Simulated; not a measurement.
# Co3Mo: one candidate structure

Aim: relax Co3Mo from this start, structure listed in a database for this formula (P6_3/mmc, No. 194), and see where it ends.

Method: DFT PBE, scalar-relativistic, plane waves, PAW.

**1. The starting structure**

Symmetry: P6_3/mmc, No. 194, hexagonal system. Conventional cell: a = 5.048 Å, b = 5.048 Å, c = 4.119 Å, α = 90.00°, β = 90.00°, γ = 120.00°. Around Co (site symmetry mm2) lie 8 Co at 2.47 to 2.58 Å and 4 Mo at 2.52 to 2.54 Å. Mo (site symmetry -6m2) has 12 Co at 2.52 to 2.54 Å as nearest neighbours.

Structure file:

```cif
data_structure
_symmetry_space_group_name_H-M 'P6_3/mmc'
_symmetry_Int_Tables_number 194
_cell_length_a 5.0482
_cell_length_b 5.0482
_cell_length_c 4.1193
_cell_angle_alpha 90.000
_cell_angle_beta 90.000
_cell_angle_gamma 120.000
_cell_volume 90.92
loop_
_atom_site_label
_atom_site_type_symbol
_atom_site_symmetry_multiplicity
_atom_site_Wyckoff_symbol
_atom_site_fract_x
_atom_site_fract_y
_atom_site_fract_z
_atom_site_occupancy
Co1 Co 6 h 0.83691 0.67383 0.25000 1
Mo1 Mo 2 c 0.33333 0.66667 0.25000 1
```

**2. Quick check of gap, pressure and forces**

input.yaml

```yaml
crystal:
  lattice:
    - [5.0482405188, 0.0, 0.0]
    - [-2.5241202594, 4.3719045337, 0.0]
    - [0.0, 0.0, 4.11934544]
  atoms:
    - { symbol: Co, position: [0.83691289, 0.67382578, 0.25], spin: 3.0 }
    - { symbol: Co, position: [0.16308711, 0.83691289, 0.75], spin: 3.0 }
    - { symbol: Co, position: [0.67382578, 0.83691289, 0.75], spin: 3.0 }
    - { symbol: Co, position: [0.32617422, 0.16308711, 0.25], spin: 3.0 }
    - { symbol: Co, position: [0.83691289, 0.16308711, 0.25], spin: 3.0 }
    - { symbol: Co, position: [0.16308711, 0.32617422, 0.75], spin: 3.0 }
    - { symbol: Mo, position: [0.33333333, 0.66666667, 0.25] }
    - { symbol: Mo, position: [0.66666667, 0.33333333, 0.75] }
basis:
  ecutwfc: 420
kpoints:
  mp_grid: { grid: [6, 6, 4] }
hamiltonian:
  xc: pbe
scf:
  occupations: { method: gaussian, width: 0.1 }
  lower_state_search: "off"
output:
  forces: true
  stress: true
  eigenvalues: true
  populations: true
magnetization:
  spin_polarized: true
```

On the command line:

```bash
$ dft run input.yaml --threads 1 --pin off --max-ram 2560MiB --backend cpu --events-out ev --progress --plain --runs-dir out
```

The log of the run (excerpt; [...] marks lines left out):

```text
[...]
SCF converged after 17 iterations
Magnetization: 1.8495 μB (65.9248 up, 64.0752 down)
Absolute magnetization: 2.8422 μB (∫|ρ↑−ρ↓|, with the PAW one-centre terms)
Spin contamination: 0.0649 ħ² per cell (⟨S²⟩ above its minimum at these occupations)
[...]
Free energy (F): -40669.410672 eV
[...]
E sigma→0 (E₀):  -40669.395156 eV
Entropy (-TS):   -0.031032 eV (-3.879 meV/atom)
Fermi energy:    20.768908 eV
[...]
--- Forces (eV/Å), atoms counted from 1 ---
  atom   1  Co    -0.00000000     0.11457598     0.00000000
  atom   2  Co    -0.09922571     0.05728799     0.00000000
  atom   3  Co     0.09922571     0.05728799     0.00000000
  atom   4  Co    -0.09922571    -0.05728799    -0.00000000
  atom   5  Co     0.09922571    -0.05728799    -0.00000000
  atom   6  Co    -0.00000000    -0.11457598    -0.00000000
  atom   7  Mo     0.00000000     0.00000000     0.00000000
  atom   8  Mo     0.00000000    -0.00000000    -0.00000000
[...]
--- Stress (GPa, compression-positive) ---
        5.835116      -0.000000       0.000000
        0.000000       5.835116       0.000000
        0.000000       0.000000      -1.034231
  P = ⅓ Tr σ = 3.5453 GPa (35.453 kbar)
--- Band table (eV; the first three rows and the last of 42) ---
[...]
--- Löwdin populations: 8 sites ---
  site symbol       q [e]    m [muB]
     0     Co     16.7258     0.3891
     1     Co     16.7258     0.3891
     2     Co     16.7258     0.3891
     3     Co     16.7258     0.3891
     4     Co     16.7258     0.3891
     5     Co     16.7258     0.3891
     6     Mo     14.1576    -0.2027
     7     Mo     14.1576    -0.2027
  spilling = 0.010230 (of n_electrons = 130.000000)
```

Wall time 52 s (1 thread of Arm Neoverse V1, shared host); peak memory 0.54 GiB.

Per atom:

| atom | moment in the atom's sphere (μB) | Löwdin electrons |
| --- | --- | --- |
| Co1 | 0.39 | 16.73 |
| Co2 | 0.39 | 16.73 |
| Co3 | 0.39 | 16.73 |
| Co4 | 0.39 | 16.73 |
| Co5 | 0.39 | 16.73 |
| Co6 | 0.39 | 16.73 |
| Mo7 | -0.14 | 14.16 |
| Mo8 | -0.14 | 14.16 |

The Löwdin counts miss 1.33 of the 130 electrons, which the atomic orbitals do not span, so they are no charges.

The probe gives pressure 3.5 GPa, largest force 0.11 eV/Å, gap on this mesh none (metal). By this gap the next run takes a mesh of 12×12×10.

**3. The relaxation**

input.yaml

```yaml
crystal:
  lattice:
    - [5.0482405188, 0.0, 0.0]
    - [-2.5241202594, 4.3719045337, 0.0]
    - [0.0, 0.0, 4.11934544]
  atoms:
    - { symbol: Co, position: [0.83691289, 0.67382578, 0.25], spin: 0.43 }
    - { symbol: Co, position: [0.16308711, 0.83691289, 0.75], spin: 0.43 }
    - { symbol: Co, position: [0.67382578, 0.83691289, 0.75], spin: 0.43 }
    - { symbol: Co, position: [0.32617422, 0.16308711, 0.25], spin: 0.43 }
    - { symbol: Co, position: [0.83691289, 0.16308711, 0.25], spin: 0.43 }
    - { symbol: Co, position: [0.16308711, 0.32617422, 0.75], spin: 0.43 }
    - { symbol: Mo, position: [0.33333333, 0.66666667, 0.25], spin: -0.15 }
    - { symbol: Mo, position: [0.66666667, 0.33333333, 0.75], spin: -0.15 }
basis:
  ecutwfc: 420
kpoints:
  mp_grid: { grid: [12, 12, 10] }
hamiltonian:
  xc: pbe
scf:
  occupations: { method: gaussian, width: 0.1 }
output:
  forces: true
  stress: true
  eigenvalues: true
  populations: true
magnetization:
  spin_polarized: true
relax:
  adjacent_minimum: "off"
  f_tol: 0.01
  max_steps: 80
  cell: { stress_tol: 0.05 }
```

On the command line:

```bash
$ dft run input.yaml --threads 1 --pin off --max-ram 2560MiB --backend cpu --events-out ev --progress --plain --runs-dir out
```

The log of the run:

```text
Warning: RAYON_NUM_THREADS=1 ignored (pool sized by the plan → 1); use --threads N
Engine: dft, aarch64-unknown-linux-gnu
Pseudopotentials: kind: paw
Pseudopotential: Co, paw, valence charge 17, recommended cutoff 420 eV (normal), Co.paw
Pseudopotential: Mo, paw, valence charge 14, recommended cutoff 420 eV (normal), Mo.paw
Functional definition: PBE
  parameter kappa = 0.804
  parameter beta = 0.06672455060314922
  exchange = pbe_x(kappa = kappa, mu = beta*pi^2/3)
  correlation = pbe_c(beta = beta)
Crystal: 8 atoms, lattice volume = 90.916 Å³
Basis set: ecut = 420 eV, 1771 PW (Γ), exchange–correlation on 72×72×60 points (8 copies of the dense FFT grid, shifted against one another)
Bands: 80, of which v1, the nominal top of the filled ones, is band 65 counted from 1 (64 counted from 0)
Symmetry: 24 space group operations
Space group: P63/mmc (ITA 194), of the structure as read, at distance tolerance 4.5e-5 Å
Magnetic group: BNS 194.263 (UNI 1493), of the structure as read, at distance tolerance 4.5e-5 Å
k-points: 114 of 1440
Non-local potential: Co, projectors of the file, l = 0: 3, l = 1: 2, l = 2: 3, l = 3: 1
Non-local potential: Mo, projectors of the file, l = 0: 3, l = 1: 2, l = 2: 2, l = 3: 1
PAW form: soft (Blöchl's): semilocal exchange-correlation on the pseudo side does not see the compensation charge
PAW one-centre angular grid: Co, 590 points (default); XC on 64 Gauss nodes
PAW one-centre angular grid: Mo, 590 points (default); XC on 64 Gauss nodes
Initial density: superposition of atomic densities (chi_scale 0.1, normalization cell)
Starting moments: Σ|m| = 2.88 μB on 8 of 8 sites
Initial wavefunctions: pseudopotential atomic-orbital guess
Functional: x = pbe(κ = 0.804, μ = 0.2195149727645171), c = pbe(β = 0.06672455060314922)
SCF iter   1: F=—  HF=-40667.774875 eV  |F-HF|=—  |Δ(HF+E_count)|=         —  Δρ=6.23e-2 (↑6.03e-2 ↓6.23e-2)  dr2=1.14e1  dr2_m=2.23e-2  M=1.785 μB ∫|m|=2.576 μB  β_m=0.30  ethr=3.10e-3  ⟨swp⟩=5.0  Hψ=52514  notcnv=0  defer=96
Mixer restart at iter 1: flushing history
preconditioner: auto → Kerker (q_TF=auto, 2.896 Å⁻¹)  [metal: Δε(μ)=0.001 eV  Ē_g=9.969 eV  σ=0.100 eV  W_gap=0.01  n_scr=32 (ndim 8)  ℏωp=34.4 eV  f_vac=0.000  D(μ)=6.51/eV (n_scr^D=70)]
spin=Collinear: Kerker preconditioning applied to the charge; magnetization (m = ρ↑ − ρ↓) channel mixes plain (no charge-response kernel on spin).
SCF iter   2: F=—  HF=-40665.247035 eV  |F-HF|=—  |Δ(HF+E_count)|=    2.53e0  Δρ=3.60e-2 (↑3.38e-2 ↓3.60e-2)  dr2=6.87e0  dr2_m=1.59e-2  M=1.813 μB ∫|m|=2.662 μB  β_m=0.43  ethr=3.10e-3  ⟨swp⟩=2.1  Hψ=28898  notcnv=0  defer=1381
SCF iter   3: F=—  HF=-40667.532090 eV  |F-HF|=—  |Δ(HF+E_count)|=    2.29e0  Δρ=2.54e-2 (↑2.54e-2 ↓2.51e-2)  dr2=4.18e0  dr2_m=7.80e-3  M=1.816 μB ∫|m|=2.710 μB  β_m=0.72  ethr=3.10e-3  ⟨swp⟩=2.2  Hψ=27369  notcnv=0  defer=1381
SCF iter   4: F=—  HF=-40669.343284 eV  |F-HF|=—  |Δ(HF+E_count)|=    1.81e0  Δρ=1.25e-2 (↑1.25e-2 ↓1.10e-2)  dr2=4.89e-1  dr2_m=8.65e-4  M=1.805 μB ∫|m|=2.802 μB  β_m=0.75  ethr=3.10e-3  ⟨swp⟩=3.0  Hψ=31681  notcnv=0  defer=1322
SCF iter   5: F=—  HF=-40669.364840 eV  |F-HF|=—  |Δ(HF+E_count)|=   2.16e-2  Δρ=8.97e-3 (↑7.96e-3 ↓8.97e-3)  dr2=1.58e-1  dr2_m=2.70e-4  M=1.825 μB ∫|m|=2.805 μB  β_m=0.88  ethr=3.76e-4  ⟨swp⟩=2.4  Hψ=28369  notcnv=0  defer=1232
SCF iter   6: F=—  HF=-40669.410570 eV  |F-HF|=—  |Δ(HF+E_count)|=         —  Δρ=3.28e-3 (↑1.37e-3 ↓3.28e-3)  dr2=5.87e-3  dr2_m=3.50e-3  M=1.898 μB ∫|m|=2.936 μB  β_m=0.88  ethr=1.21e-4  ⟨swp⟩=2.1  Hψ=27290  notcnv=0  defer=1238
Mixer restart at iter 6: flushing history
SCF iter   7: F=—  HF=-40669.416513 eV  |F-HF|=—  |Δ(HF+E_count)|=   5.94e-3  Δρ=1.91e-3 (↑1.91e-3 ↓7.59e-4)  dr2=1.86e-3  dr2_m=1.08e-3  M=1.919 μB ∫|m|=2.985 μB  β_m=0.94  ethr=4.52e-6  ⟨swp⟩=2.0  Hψ=35098  notcnv=0  defer=1236
SCF iter   8: F=—  HF=-40669.416992 eV  |F-HF|=—  |Δ(HF+E_count)|=   4.79e-4  Δρ=2.05e-3 (↑1.48e-3 ↓2.05e-3)  dr2=7.34e-3  dr2_m=7.00e-5  M=1.923 μB ∫|m|=2.997 μB  β_m=0.79  ethr=1.43e-6  ⟨swp⟩=2.0  Hψ=33659  notcnv=0  defer=1236
SCF iter   9: F=—  HF=-40669.415376 eV  |F-HF|=—  |Δ(HF+E_count)|=   1.62e-3  Δρ=2.37e-4 (↑1.41e-4 ↓2.37e-4)  dr2=9.95e-5  dr2_m=3.63e-6  M=1.930 μB ∫|m|=3.019 μB  β_m=0.82  ethr=1.43e-6  ⟨swp⟩=2.3  Hψ=34048  notcnv=0  defer=1236
SCF iter  10: F=—  HF=-40669.415548 eV  |F-HF|=—  |Δ(HF+E_count)|=   1.71e-4  Δρ=3.95e-4 (↑3.95e-4 ↓2.94e-4)  dr2=3.40e-4  dr2_m=2.22e-6  M=1.929 μB ∫|m|=3.021 μB  β_m=0.82  ethr=7.65e-8  ⟨swp⟩=2.0  Hψ=32081  notcnv=0  defer=1236
SCF iter  11: F=—  HF=-40669.415594 eV  |F-HF|=—  |Δ(HF+E_count)|=   4.63e-5  Δρ=6.23e-5 (↑3.35e-5 ↓6.23e-5)  dr2=8.99e-7  dr2_m=1.68e-6  M=1.929 μB ∫|m|=3.021 μB  β_m=0.91  ethr=7.65e-8  ⟨swp⟩=2.4  Hψ=30737  notcnv=0  defer=1236
SCF iter  12: F=—  HF=-40669.415594 eV  |F-HF|=—  |Δ(HF+E_count)|=   5.71e-7  Δρ=1.83e-5 (↑1.83e-5 ↓1.15e-5)  dr2=1.24e-6  dr2_m=2.38e-8  M=1.930 μB ∫|m|=3.023 μB  β_m=0.96  ethr=6.91e-10  ⟨swp⟩=2.1  Hψ=32094  notcnv=0  defer=1233
SCF iter  13: F=—  HF=-40669.415594 eV  |F-HF|=—  |Δ(HF+E_count)|=   9.26e-8  Δρ=6.86e-6 (↑6.86e-6 ↓2.05e-6)  dr2=5.57e-8  dr2_m=6.26e-9  M=1.930 μB ∫|m|=3.024 μB  β_m=0.97  ethr=6.91e-10  ⟨swp⟩=2.0  Hψ=25175  notcnv=0  defer=1233
SCF iter  14: F=—  HF=-40669.415594 eV  |F-HF|=—  |Δ(HF+E_count)|=   9.99e-9  Δρ=3.24e-6 (↑1.42e-6 ↓3.24e-6)  dr2=1.64e-8  dr2_m=7.91e-10  M=1.930 μB ∫|m|=3.024 μB  β_m=0.99  ethr=4.28e-11  ⟨swp⟩=2.0  Hψ=25410  notcnv=0  defer=1233
SCF iter  15: F=-40669.415594 eV  HF=-40669.415594 eV  |F-HF|=2.98e-8  |Δ(HF+E_count)|=   4.06e-9  Δρ=3.25e-6 (↑2.64e-6 ↓3.25e-6)  dr2=3.28e-8  dr2_m=1.12e-10  M=1.930 μB ∫|m|=3.024 μB  ethr=1.26e-11  ⟨swp⟩=7.9  Hψ=54462  notcnv=0
SCF 1 converged in 15 iterations: F = -40669.415594 eV  dr2 = 3.28e-8
relax step   1: F+E_penalty+E_count = -40669.41559434 eV  Δ(F+E_penalty+E_count) = +0.000e0 eV  max|allowed force component| = 1.418e-1 eV/Å  Δτ_max = 0.0000 Å  P = +3.631 GPa  Ω = 90.916 Å³  (15 SCF iters, dr2 threshold 1.00e-7 eV, accepted)
[... 18 lines left out ...]
relax step   2: F+E_penalty+E_count = -40669.45269374 eV  Δ(F+E_penalty+E_count) = -3.710e-2 eV  max|allowed force component| = 4.233e-2 eV/Å  Δτ_max = 0.0053 Å  P = +0.378 GPa  Ω = 91.979 Å³  energy of the carried Pulay correction = -8.736e-4 eV  (10 SCF iters, dr2 threshold 8.00e-7 eV, accepted)
[... 11 lines left out ...]
relax step   3: F+E_penalty+E_count = -40669.45610725 eV  Δ(F+E_penalty+E_count) = -3.414e-3 eV  max|allowed force component| = 5.426e-3 eV/Å  Δτ_max = 0.0023 Å  P = -0.028 GPa  Ω = 92.116 Å³  energy of the carried Pulay correction = -9.858e-4 eV  (7 SCF iters, dr2 threshold 8.00e-7 eV, accepted)
[... 12 lines left out ...]
relax step   4: F+E_penalty+E_count = -40669.45613537 eV  Δ(F+E_penalty+E_count) = -2.811e-5 eV  max|allowed force component| = 6.388e-4 eV/Å  Δτ_max = 0.0003 Å  P = -0.002 GPa  Ω = 92.107 Å³  energy of the carried Pulay correction = -9.778e-4 eV  (8 SCF iters, dr2 threshold 4.34e-8 eV, accepted)
[... 16 lines left out ...]
relax step   5: F+E_penalty+E_count = -40669.45729397 eV  Δ(F+E_penalty+E_count) = -1.159e-3 eV  max|allowed force component| = 4.706e-4 eV/Å  Δτ_max = 0.0000 Å  P = +0.024 GPa  Ω = 92.107 Å³  stress off target by 3.67e-2 GPa  SCF on the basis re-selected at this cell (its energy is not comparable with the rows above)  (12 SCF iters)
basis re-selected at this cell: Δ(F+E_penalty+E_count) = -1.159e-3 eV, ΔP = +0.026 GPa vs the last step (what re-selecting the basis moved, of the pressure what is left beyond the Pulay correction that the steps carried, after the strain that the cell walked since its last selection, with what the two solves' SCF thresholds leave and, on support functions, any second-order correction that the steps lacked; it is no measure of the basis error at this ecutwfc). This SCF's stress stands 3.67e-2 GPa from its target on what of the cell is left free (relax.cell.stress_tol is 5.00e-2 GPa) and its largest allowed force component is 4.71e-4 eV/Å (relax.f_tol is 1.00e-2 eV/Å): within both
SCF converged after 12 iterations
Magnetization: 1.8837 μB (65.9419 up, 64.0581 down)
Absolute magnetization: 3.0593 μB (∫|ρ↑−ρ↓|, with the PAW one-centre terms)
Spin contamination: 0.0741 ħ² per cell (⟨S²⟩ above its minimum at these occupations)
Per-site moments (μB) at R_I (Å): [(0.4087063343356568, 1.0242157168730377), (0.40870633433565706, 1.024215716873038), (0.40870633433565706, 1.024215716873038), (0.40870633433565723, 1.0242157168730377), (0.4087063343356569, 1.024215716873038), (0.40870633433565656, 1.024215716873038), (-0.16310024759992806, 1.0482793875674643), (-0.16310024759992806, 1.0482793875674643)]
Free energy (F): -40669.457294 eV
Harris-Foulkes:  -40669.457294 eV  (|F-HF|=2.91e-11)
Internal energy: -40669.433012 eV  (E = F + TS)
E sigma→0 (E₀):  -40669.445153 eV
Entropy (-TS):   -0.024282 eV (-3.035 meV/atom)
Fermi energy:    20.465716 eV
--- Per-component energies (eV) ---
  E_band       = -1415.259564
  E_kinetic    = 3620.790927
  E_local      = -18871.719518  (includes V_loc(G=0)·N_el)
  E_nonlocal   = 2999.469659
  E_hartree    = 7875.177202
  E_xc         = -1326.890670
  E_vxc        = -1697.166351  (∫ρ·V_xc dr)
  E_paw        = -15490.032742  (= ΣΔE_a)
  E_vpaw       = -3216.988616  (= ΣTr[D̂ρ^β])
  E_aug_tail   = 0.000640  (compensation charges beyond the density's cutoff)
  E_ewald      = -19476.228510
  E_smearing   = -0.024282  (= −TS)
  E_closure    = -0.000000  (closes the sum)
  Σ components = -40669.457294   (vs F -40669.457294, Δ=0.00e0)
--- Forces (eV/Å), atoms counted from 1 ---
  atom   1  Co    -0.00000000     0.00047063     0.00000000
  atom   2  Co    -0.00040758     0.00023532     0.00000000
  atom   3  Co     0.00040758     0.00023532     0.00000000
  atom   4  Co    -0.00040758    -0.00023532    -0.00000000
  atom   5  Co     0.00040758    -0.00023532    -0.00000000
  atom   6  Co     0.00000000    -0.00047063    -0.00000000
  atom   7  Mo     0.00000000     0.00000000    -0.00000000
  atom   8  Mo    -0.00000000    -0.00000000     0.00000000
  max |Σ_I F_I| component: 3.58e-17 eV/Å
--- Stress (GPa, compression-positive) ---
        0.036739      -0.000000      -0.000000
       -0.000000       0.036739       0.000000
       -0.000000       0.000000      -0.000199
  P = ⅓ Tr σ = 0.0244 GPa (0.244 kbar)
--- Band table (eV; the first three rows and the last of 228) ---
  k-point 0 ↑: bands = ["-74.8005", "-74.7702", "-74.7702", "-74.7645", "-74.7526", "-74.7526", "-40.7346", "-40.7239", "-38.1745", "-38.1513", "-38.1226", "-38.1226", "-38.1035", "-38.1011", "-38.1011", "-38.0980", "-38.0980", "-38.0616", "-37.9929", "-37.9929", "-37.9877", "-37.9583", "-37.9546", "-37.9546", "-37.9523", "-37.9523", "-14.8573", "-14.8573", "-14.8096", "-14.8035", "-14.8035", "-14.7581", "11.8329", "15.1101", "15.5651", "15.5651", "15.6132", "15.6132", "15.8728", "15.8728", "16.0311", "16.6214", "16.7216", "18.1209", "18.1490", "18.3915", "18.3915", "18.4772", "18.4772", "18.5039", "18.5039", "18.6314", "18.6314", "18.6642", "18.9084", "18.9084", "18.9243", "18.9663", "18.9663", "19.3046", "19.3046", "19.3187", "20.2802", "20.4063", "20.4368", "20.9818", "21.4756", "21.4756", "21.5162", "21.5162", "21.5528", "21.5528", "22.1744", "22.1744", "23.8229", "23.8229", "24.4095", "25.6069", "25.6069", "26.0016"]
[... 3 lines left out ...]
--- Relaxed structure (4 steps of the walk, 4 accepted, 1 SCFs on fresh bases) ---
  F+E_penalty+E_count = -40669.45729397 eV   max|allowed force component| = 4.706e-4 eV/Å   (the final SCF, on the basis selected at the relaxed cell)
  cell:  # Å, volume = 92.1067 Å³
    - [5.10321432394738, 2.3063733292288176e-33, -2.882966661536022e-34]
    - [-2.55160716197369, 4.41951324549506, 1.8448251306142323e-19]
    - [2.3524900461133873e-34, 1.7382520434329228e-19, 4.083881089488804]
  atoms:
    - { symbol: Co, position: [0.8378180864840427, 0.6756361729680854, 0.25] }
    - { symbol: Co, position: [0.1621819135159573, 0.8378180864840427, 0.75] }
    - { symbol: Co, position: [0.6756361729680853, 0.8378180864840427, 0.75] }
    - { symbol: Co, position: [0.32436382703191463, 0.16218191351595732, 0.25] }
    - { symbol: Co, position: [0.8378180864840425, 0.16218191351595732, 0.25] }
    - { symbol: Co, position: [0.16218191351595732, 0.32436382703191463, 0.75] }
    - { symbol: Mo, position: [0.33333333333333337, 0.6666666666666667, 0.25] }
    - { symbol: Mo, position: [0.6666666666666666, 0.33333333333333337, 0.75] }
--- Löwdin populations: 8 sites ---
  site symbol       q [e]    m [muB]
     0     Co     16.7264     0.4097
     1     Co     16.7264     0.4097
     2     Co     16.7264     0.4097
     3     Co     16.7264     0.4097
     4     Co     16.7264     0.4097
     5     Co     16.7264     0.4097
     6     Mo     14.1532    -0.2402
     7     Mo     14.1532    -0.2402
  spilling = 0.010271 (of n_electrons = 130.000000)
```

Run time: 17 min. Hardware: 1 thread of Arm Neoverse V1, shared host; peak memory 1.3 GiB.

Relaxation path:

```
step  E - E(step 1) (eV/cell)  largest force component (eV/Å)  pressure (GPa)  volume (Å³)
   1                   0.0000                          0.1418            3.63        90.92
   2                  -0.0371                          0.0423            0.38        91.98
   3                  -0.0405                          0.0054           -0.03        92.12
   4                  -0.0405                          0.0006            0.00        92.11
   5                  -0.0417                          0.0005            0.02        92.11
```

Step 1 is the start. Step 5 repeats the geometry before it on a plane-wave basis chosen anew for that cell, so its energy need not be comparable with the rows above.

|  | before | after | change |
| --- | --- | --- | --- |
| a (Å) | 5.048 | 5.103 | +1.1 % |
| b (Å) | 5.048 | 5.103 | +1.1 % |
| c (Å) | 4.119 | 4.084 | -0.9 % |
| volume (Å³/atom) | 11.36 | 11.51 | +1.3 % |
| shortest distance (Å) | 2.470 | 2.483 | +0.5 % |
| space group (0.01 Å) | P6_3/mmc | P6_3/mmc | same |

The run keeps the 24 symmetry operations of the start, so it could not have lowered the symmetry.

Site by site:

| atom | moment in the atom's sphere (μB) | Löwdin electrons |
| --- | --- | --- |
| Co1 | 0.41 | 16.73 |
| Co2 | 0.41 | 16.73 |
| Co3 | 0.41 | 16.73 |
| Co4 | 0.41 | 16.73 |
| Co5 | 0.41 | 16.73 |
| Co6 | 0.41 | 16.73 |
| Mo7 | -0.16 | 14.15 |
| Mo8 | -0.16 | 14.15 |

The Löwdin counts miss 1.34 of the 130 electrons, which the atomic orbitals do not span, so they are no charges.

(Part 1 of 2 ends here.)
